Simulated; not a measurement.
# TePb (Fm-3m): dielectric-dependent hybrid calculation in Python

Aim: a dielectric-dependent hybrid calculation, for TePb (Fm-3m), run from a script.

All numbers are computed with an electronic-structure code, driven from Python. The levels of theory stand in the script.

### 1 The structure

The structure is cubic, space group Fm-3m (No. 225). Conventional cell: a = 6.462 Å, b = 6.462 Å, c = 6.462 Å, α = 90.00°, β = 90.00°, γ = 90.00°. Te (site symmetry m-3m) has 6 Pb at 3.23 Å as nearest neighbours. Pb (site symmetry m-3m) is surrounded by 6 Te at 3.23 Å.

The script holds or builds the structure itself.

### 2 Script

run_ddh.py

```python
"""A hybrid whose exact exchange is one over the dielectric constant of TePb."""

import dft
import numpy as np
from pymatgen.core import Lattice, Structure
from pymatgen.io.ase import AseAtomsAdaptor

CUTOFF_EV = 470
OCCUPATIONS = "fixed"


def count_gap(report):
    # lowest empty less highest filled band, counting bands; zero where they overlap
    return max(report.get("gap_by_band_count_ev") or 0.0, 0.0)

pmg_structure = Structure(
    Lattice([(0.0, 3.231, 3.231), (3.231, 0.0, 3.231), (3.231, 3.231, 0.0)]),
    ["Te", "Pb"],
    [
        (0.5, 0.5, 0.5),
        (0.0, 0.0, 0.0),
    ],
)
crystal = dft.Crystal.from_ase(AseAtomsAdaptor.get_atoms(pmg_structure))

calc = crystal.calculation()
calc = calc.basis(CUTOFF_EV)
calc = calc.kpoints(4, center="gamma")
calc = calc.occupations(OCCUPATIONS)
calc = calc.band_table()
semilocal = calc.functional("pbe").run(threads=1, pin="off").report
hybrid = calc.functional(exchange="pbe", correlation="pbe", exact_fraction="inverse_dielectric").run(threads=1, pin="off").report
alpha = hybrid["hybrid"]["exact_exchange_fraction"]
print(f"fraction of exact exchange {alpha:.4f}, so eps_inf = {1 / alpha:.2f}")
print(f"gap by band count: {count_gap(semilocal):.3f} eV semilocal, {count_gap(hybrid):.3f} eV hybrid")
```

### 3 The calls as engine input

The package turns the script's settings into the engine's input (first run):

```yaml
crystal:
  lattice:
    - [0.0, 3.231, 3.231]
    - [3.231, 0.0, 3.231]
    - [3.231, 3.231, 0.0]
  atoms:
    - { symbol: Te, position: [0.5, 0.5, 0.5] }
    - { symbol: Pb, position: [0.0, 0.0, 0.0] }
basis:
  ecutwfc: 470.0
kpoints:
  mp_grid:
    grid: [4, 4, 4]
    shift: [0.0, 0.0, 0.0]
hamiltonian:
  xc: pbe
scf:
  occupations:
    method: fixed
output:
  eigenvalues: true
```

### 4 The run

The run is started by

```sh
python run_ddh.py
```

What it wrote:

```text
fraction of exact exchange 0.0350, so eps_inf = 28.61
gap by band count: 0.730 eV semilocal, 0.859 eV hybrid
```

It took 87 s on 1 thread of Arm Neoverse V2, shared host; peak memory 1.3 GiB.

### 5 Inputs of later runs

The engine's inputs for the other runs:

Run 2, against run 1:

```diff
@@ -16 +16,5 @@
-  xc: pbe
+  xc:
+    exchange: pbe
+    correlation: pbe
+    exx:
+      coeff: inverse_dielectric
```

### 6 Run by run

The 2 runs, in the order started:

| run | functional | hamiltonian.xc.exchange | hamiltonian.xc.correlation | energy (eV/atom) | gap on the mesh (eV) | SCF cycles | CPU time (s) |
| --- | --- | --- | --- | --- | --- | --- | --- |
| 1 | pbe | not set | not set | -9443.5790 | 0.73 | 6 | 0.82 |
| 2 | not set | pbe | pbe | -9443.8706 | 0.86 | 9 | 83 |

Totals hang on method, basis and potentials, so only like runs compare.

### 7 What came out

| quantity | value |
| --- | --- |
| runs compared | 2 |
| gap on the mesh | 0.73 (pbe) to 0.86 eV (the functional composed in the script) |

What this shows: The fraction is 0.0350, one over a mean dielectric constant (a third of the trace) of 28.61. It opens the gap from 0.730 to 0.859 eV, by 0.13 eV. Reading the output:
- Energy and stress may still move on a finer k-point mesh.
- Levels are Kohn-Sham eigenvalues on this mesh, without spin-orbit coupling.
- The gaps are those of a coarse mesh; the run finds the dielectric constant of the semilocal functional on meshes of its own.
